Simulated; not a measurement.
# Ti2O: freezing in a mode, part 2 of 2

The task, for Ti2O: freeze in mode 4 at growing amplitude.

DFT r2SCAN+U, scalar-relativistic, plane waves, PAW. Earlier steps stand in the parts before.

### Step 7. Point x = 0.050 Å

input.yaml reads:

```yaml
crystal:
  lattice:
    - [2.9688146624, 0.0, 0.0]
    - [-1.4844073312, 2.5710689168, 0.0]
    - [0.0, 0.0, 4.8887404327]
  atoms:
    - { symbol: Ti, position: [0.6763902489, 0.3527804978, 0.2707615662] }
    - { symbol: Ti, position: [0.3236097511, 0.6472195022, 0.7292384338] }
    - { symbol: O, position: [0.0, 0.0, 0.0] }
basis:
  ecutwfc: 500
kpoints:
  mp_grid: { grid: [18, 18, 10] }
hamiltonian:
  xc: r2scan
  hubbard: { sites: [{ species: Ti, l: d, u_eff: 4.0 }] }
scf:
  occupations: { method: gaussian, width: 0.15 }
output:
  forces: true
  stress: true
  eigenvalues: true
```

Launch:

```console
$ dft run input.yaml --threads 2 --pin off --max-ram 5120MiB --backend cpu --events-out ev --progress --plain --runs-dir out
```

The log of the run, shortened:

```text
Warning: RAYON_NUM_THREADS=2 ignored (pool sized by the plan → 2); use --threads N
Ti: projections on atomic orbitals take those of the free atom [Ne] 3s2 3p6 3d2 4s2, of charge +0.00 (hamiltonian.pseudopotentials.projection_atoms); the dataset's partial waves leave at most 4.1e-7 of an orbital's norm unspanned inside its sphere
O: projections on atomic orbitals take those of the free atom [He] 2s2 2p4, of charge +0.00 (hamiltonian.pseudopotentials.projection_atoms); the dataset's partial waves leave at most 1.9e-8 of an orbital's norm unspanned inside its sphere
[...]
Pseudopotentials: kind: paw
Pseudopotential: Ti, paw, valence charge 12, recommended cutoff 500 eV (meta_gga), Ti.paw
Pseudopotential: O, paw, valence charge 6, recommended cutoff 500 eV (meta_gga), O.paw
Functional definition: r2SCAN
[...]
Crystal: 3 atoms, lattice volume = 37.316 Å³
[...]
SCF converged after 11 iterations
Free energy (F): -5572.687013 eV
[...]
E sigma→0 (E₀):  -5572.679905 eV
Entropy (-TS):   -0.014216 eV (-4.739 meV/atom)
Fermi energy:    15.604796 eV
[...]
--- Forces (eV/Å), atoms counted from 1 ---
  atom   1  Ti     0.00000000    -0.22156035    -0.02060875
  atom   2  Ti     0.00000000     0.22156035     0.02060875
  atom   3  O      0.00000000     0.00000000     0.00000000
[...]
--- Stress (GPa, compression-positive) ---
        0.721532       0.000000       0.000000
        0.000000      -0.451513      -0.562609
        0.000000      -0.562650       0.415964
  P = ⅓ Tr σ = 0.2287 GPa (2.287 kbar)
--- Band table (eV; the first three rows and the last of 866) ---
  k-point 0: bands = ["-45.0471", "-44.9253", "-20.5469", "-19.9930", "-19.9607", "-19.9074", "-19.8959", "-19.8856", "-7.0390", "7.3894", "9.2000", "9.3248", "10.7628", "14.9006", "15.4489", "16.1556", "16.2976", "16.6134", "16.8757"]
[...]
Occupation matrices written to <dir>
```

Wall time 29 s (2 threads of Intel Xeon 6975P-C (Granite Rapids), shared host); peak memory 1.6 GiB.

### Step 8. Point x = 0.200 Å

Changes to input.yaml since step 7:

```diff
@@ -6,4 +6,4 @@
   atoms:
-    - { symbol: Ti, position: [0.6763902489, 0.3527804978, 0.2707615662] }
-    - { symbol: Ti, position: [0.3236097511, 0.6472195022, 0.7292384338] }
+    - { symbol: Ti, position: [0.7055609955, 0.4111219911, 0.2707615662] }
+    - { symbol: Ti, position: [0.2944390045, 0.5888780089, 0.7292384338] }
     - { symbol: O, position: [0.0, 0.0, 0.0] }
```

Launch:

```console
$ dft run input.yaml --threads 2 --pin off --max-ram 5120MiB --backend cpu --events-out ev --progress --plain --runs-dir out
```

The log of the run, shortened:

```text
[...]
SCF converged after 12 iterations
Free energy (F): -5572.539178 eV
[...]
E sigma→0 (E₀):  -5572.533452 eV
Entropy (-TS):   -0.011453 eV (-3.818 meV/atom)
Fermi energy:    15.516316 eV
[...]
--- Forces (eV/Å), atoms counted from 1 ---
  atom   1  Ti     0.00000000    -0.80557033    -0.01872553
  atom   2  Ti     0.00000000     0.80557033     0.01872553
  atom   3  O      0.00000000     0.00000000     0.00000000
[...]
--- Stress (GPa, compression-positive) ---
        1.551220       0.000000       0.000000
        0.000000       3.573336      -5.181238
        0.000000      -5.181237       4.318600
  P = ⅓ Tr σ = 3.1477 GPa (31.477 kbar)
--- Band table (eV; the first three rows and the last of 866) ---
  k-point 0: bands = ["-44.9915", "-44.8596", "-20.5365", "-19.9767", "-19.8829", "-19.8658", "-19.8273", "-19.8135", "-7.0583", "7.3679", "8.9559", "9.4425", "10.7316", "14.7969", "14.9449", "16.2881", "16.5125", "16.5431", "17.0145"]
[...]
Occupation matrices written to <dir>
```

Run time: 33 s. Hardware: 2 threads of Intel Xeon 6975P-C (Granite Rapids), shared host; peak memory 1.6 GiB.

### Step 9. Point x = -0.150 Å

Changes to input.yaml since step 8:

```diff
@@ -6,4 +6,4 @@
   atoms:
-    - { symbol: Ti, position: [0.7055609955, 0.4111219911, 0.2707615662] }
-    - { symbol: Ti, position: [0.2944390045, 0.5888780089, 0.7292384338] }
+    - { symbol: Ti, position: [0.63749592, 0.27499184, 0.2707615662] }
+    - { symbol: Ti, position: [0.36250408, 0.72500816, 0.7292384338] }
     - { symbol: O, position: [0.0, 0.0, 0.0] }
```

Launch:

```console
$ dft run input.yaml --threads 2 --pin off --max-ram 5120MiB --backend cpu --events-out ev --progress --plain --runs-dir out
```

The log of the run, shortened:

```text
[...]
SCF converged after 13 iterations
Free energy (F): -5572.569756 eV
[...]
E sigma→0 (E₀):  -5572.562325 eV
Entropy (-TS):   -0.014863 eV (-4.954 meV/atom)
Fermi energy:    15.541055 eV
[...]
--- Forces (eV/Å), atoms counted from 1 ---
  atom   1  Ti     0.00000000     0.89612369    -0.13568198
  atom   2  Ti     0.00000000    -0.89612369     0.13568198
  atom   3  O      0.00000000     0.00000000     0.00000000
[...]
--- Stress (GPa, compression-positive) ---
       -2.136800       0.000000       0.000000
        0.000000       4.464528      -0.972168
        0.000000      -0.972165       2.786954
  P = ⅓ Tr σ = 1.7049 GPa (17.049 kbar)
--- Band table (eV; the first three rows and the last of 866) ---
  k-point 0: bands = ["-45.0231", "-44.8917", "-20.5391", "-19.9935", "-19.9178", "-19.9080", "-19.8854", "-19.8100", "-7.0382", "7.3771", "9.0627", "9.4462", "10.7504", "14.8435", "15.2134", "16.0159", "16.4254", "16.5305", "17.0672"]
[...]
Occupation matrices written to <dir>
```

It took 31 s on 2 threads of Intel Xeon 6975P-C (Granite Rapids), shared host; peak memory 1.6 GiB.

### Step 10. x = 0.100 Å

Changes to input.yaml since step 9:

```diff
@@ -6,4 +6,4 @@
   atoms:
-    - { symbol: Ti, position: [0.63749592, 0.27499184, 0.2707615662] }
-    - { symbol: Ti, position: [0.36250408, 0.72500816, 0.7292384338] }
+    - { symbol: Ti, position: [0.6861138311, 0.3722276622, 0.2707615662] }
+    - { symbol: Ti, position: [0.3138861689, 0.6277723378, 0.7292384338] }
     - { symbol: O, position: [0.0, 0.0, 0.0] }
```

Launch:

```console
$ dft run input.yaml --threads 2 --pin off --max-ram 5120MiB --backend cpu --events-out ev --progress --plain --runs-dir out
```

The log of the run, shortened:

```text
[...]
SCF converged after 13 iterations
Free energy (F): -5572.656112 eV
[...]
E sigma→0 (E₀):  -5572.649128 eV
Entropy (-TS):   -0.013969 eV (-4.656 meV/atom)
Fermi energy:    15.574527 eV
[...]
--- Forces (eV/Å), atoms counted from 1 ---
  atom   1  Ti     0.00000000    -0.39258570    -0.03542396
  atom   2  Ti     0.00000000     0.39258570     0.03542396
  atom   3  O      0.00000000     0.00000000     0.00000000
[...]
--- Stress (GPa, compression-positive) ---
        1.169539       0.000000       0.000000
        0.000000      -0.053811      -1.655676
        0.000000      -1.655680       1.297195
  P = ⅓ Tr σ = 0.8043 GPa (8.043 kbar)
--- Band table (eV; the first three rows and the last of 866) ---
  k-point 0: bands = ["-45.0338", "-44.9095", "-20.5431", "-19.9980", "-19.9292", "-19.9004", "-19.8818", "-19.8663", "-7.0406", "7.3868", "9.1292", "9.3776", "10.7560", "14.8844", "15.3006", "16.1733", "16.3913", "16.5260", "17.0346"]
[...]
Occupation matrices written to <dir>
```

It took 32 s on 2 threads of Intel Xeon 6975P-C (Granite Rapids), shared host; peak memory 1.6 GiB.

### Step 11. Point x = -0.050 Å

Changes to input.yaml since step 10:

```diff
@@ -6,4 +6,4 @@
   atoms:
-    - { symbol: Ti, position: [0.6861138311, 0.3722276622, 0.2707615662] }
-    - { symbol: Ti, position: [0.3138861689, 0.6277723378, 0.7292384338] }
+    - { symbol: Ti, position: [0.6569430844, 0.3138861689, 0.2707615662] }
+    - { symbol: Ti, position: [0.3430569156, 0.6861138311, 0.7292384338] }
     - { symbol: O, position: [0.0, 0.0, 0.0] }
```

Launch:

```console
$ dft run input.yaml --threads 2 --pin off --max-ram 5120MiB --backend cpu --events-out ev --progress --plain --runs-dir out
```

The log of the run, shortened:

```text
Warning: RAYON_NUM_THREADS=2 ignored (pool sized by the plan → 2); use --threads N
Ti: projections on atomic orbitals take those of the free atom [Ne] 3s2 3p6 3d2 4s2, of charge +0.00 (hamiltonian.pseudopotentials.projection_atoms); the dataset's partial waves leave at most 4.1e-7 of an orbital's norm unspanned inside its sphere
O: projections on atomic orbitals take those of the free atom [He] 2s2 2p4, of charge +0.00 (hamiltonian.pseudopotentials.projection_atoms); the dataset's partial waves leave at most 1.9e-8 of an orbital's norm unspanned inside its sphere
[...]
Pseudopotentials: kind: paw
Pseudopotential: Ti, paw, valence charge 12, recommended cutoff 500 eV (meta_gga), Ti.paw
Pseudopotential: O, paw, valence charge 6, recommended cutoff 500 eV (meta_gga), O.paw
Functional definition: r2SCAN
[...]
Crystal: 3 atoms, lattice volume = 37.316 Å³
[...]
SCF converged after 11 iterations
Free energy (F): -5572.685357 eV
[...]
E sigma→0 (E₀):  -5572.678292 eV
Entropy (-TS):   -0.014130 eV (-4.710 meV/atom)
Fermi energy:    15.606493 eV
[...]
--- Forces (eV/Å), atoms counted from 1 ---
  atom   1  Ti     0.00000000     0.27099039    -0.02383321
  atom   2  Ti     0.00000000    -0.27099039     0.02383321
  atom   3  O      0.00000000     0.00000000     0.00000000
[...]
--- Stress (GPa, compression-positive) ---
       -0.812271       0.000000       0.000000
        0.000000       1.075151       0.031839
        0.000000       0.031871       0.406571
  P = ⅓ Tr σ = 0.2232 GPa (2.232 kbar)
--- Band table (eV; the first three rows and the last of 866) ---
  k-point 0: bands = ["-45.0478", "-44.9258", "-20.5474", "-19.9918", "-19.9633", "-19.9080", "-19.8997", "-19.8827", "-7.0388", "7.3894", "9.2000", "9.3261", "10.7630", "14.9003", "15.4602", "16.1263", "16.3132", "16.6063", "16.8804"]
[...]
Occupation matrices written to <dir>
```

It took 27 s on 2 threads of Intel Xeon 6975P-C (Granite Rapids), shared host; peak memory 1.6 GiB.

### Step 12. At x = 0.175 Å

Changes to input.yaml since step 11:

```diff
@@ -6,4 +6,4 @@
   atoms:
-    - { symbol: Ti, position: [0.6569430844, 0.3138861689, 0.2707615662] }
-    - { symbol: Ti, position: [0.3430569156, 0.6861138311, 0.7292384338] }
+    - { symbol: Ti, position: [0.7006992044, 0.4013984089, 0.2707615662] }
+    - { symbol: Ti, position: [0.2993007956, 0.5986015911, 0.7292384338] }
     - { symbol: O, position: [0.0, 0.0, 0.0] }
```

Launch:

```console
$ dft run input.yaml --threads 2 --pin off --max-ram 5120MiB --backend cpu --events-out ev --progress --plain --runs-dir out
```

The log of the run, shortened:

```text
[...]
SCF converged after 12 iterations
Free energy (F): -5572.576427 eV
[...]
E sigma→0 (E₀):  -5572.570495 eV
Entropy (-TS):   -0.011864 eV (-3.955 meV/atom)
Fermi energy:    15.525567 eV
[...]
--- Forces (eV/Å), atoms counted from 1 ---
  atom   1  Ti     0.00000000    -0.68637196    -0.03426229
  atom   2  Ti     0.00000000     0.68637196     0.03426229
  atom   3  O      0.00000000     0.00000000     0.00000000
[...]
--- Stress (GPa, compression-positive) ---
        1.463193       0.000000       0.000000
        0.000000       2.352664      -4.100885
        0.000000      -4.100887       3.368210
  P = ⅓ Tr σ = 2.3947 GPa (23.947 kbar)
--- Band table (eV; the first three rows and the last of 866) ---
  k-point 0: bands = ["-45.0038", "-44.8740", "-20.5382", "-19.9856", "-19.8877", "-19.8811", "-19.8438", "-19.8277", "-7.0520", "7.3749", "9.0029", "9.4324", "10.7390", "14.8274", "15.0296", "16.2579", "16.4930", "16.5127", "17.0102"]
[...]
Occupation matrices written to <dir>
```

Run time: 32 s. Hardware: 2 threads of Intel Xeon 6975P-C (Granite Rapids), shared host; peak memory 1.6 GiB.

### Step 13. The scan collected

The scan, with free energies counted from the undisturbed cell:

```
 x (Å)  ΔE (meV/cell)  force along the mode (eV/Å)  pressure (GPa)
-0.200          234.0                        2.407             3.1
-0.150          128.8                        1.792             1.7
-0.100           55.3                        1.150             0.8
-0.050           13.2                        0.542             0.2
 0.000            0.0                        0.000             0.0
 0.050           11.5                       -0.443             0.2
 0.100           42.4                       -0.785             0.8
 0.150           90.6                       -1.155             1.8
 0.175          122.1                       -1.373             2.4
 0.200          159.4                       -1.611             3.1
```

### Step 14. Results

The summary covers parts 1 to 2.

| quantity | value |
| --- | --- |
| harmonic wavenumber of the mode | 168 cm⁻¹ |
| the same from the force at an amplitude of 0.050 Å | 167 cm⁻¹ |

In words: No sampled point lies below the undisturbed cell. The final runs have no spin polarisation, so no magnetic state was tried and one may lie lower.
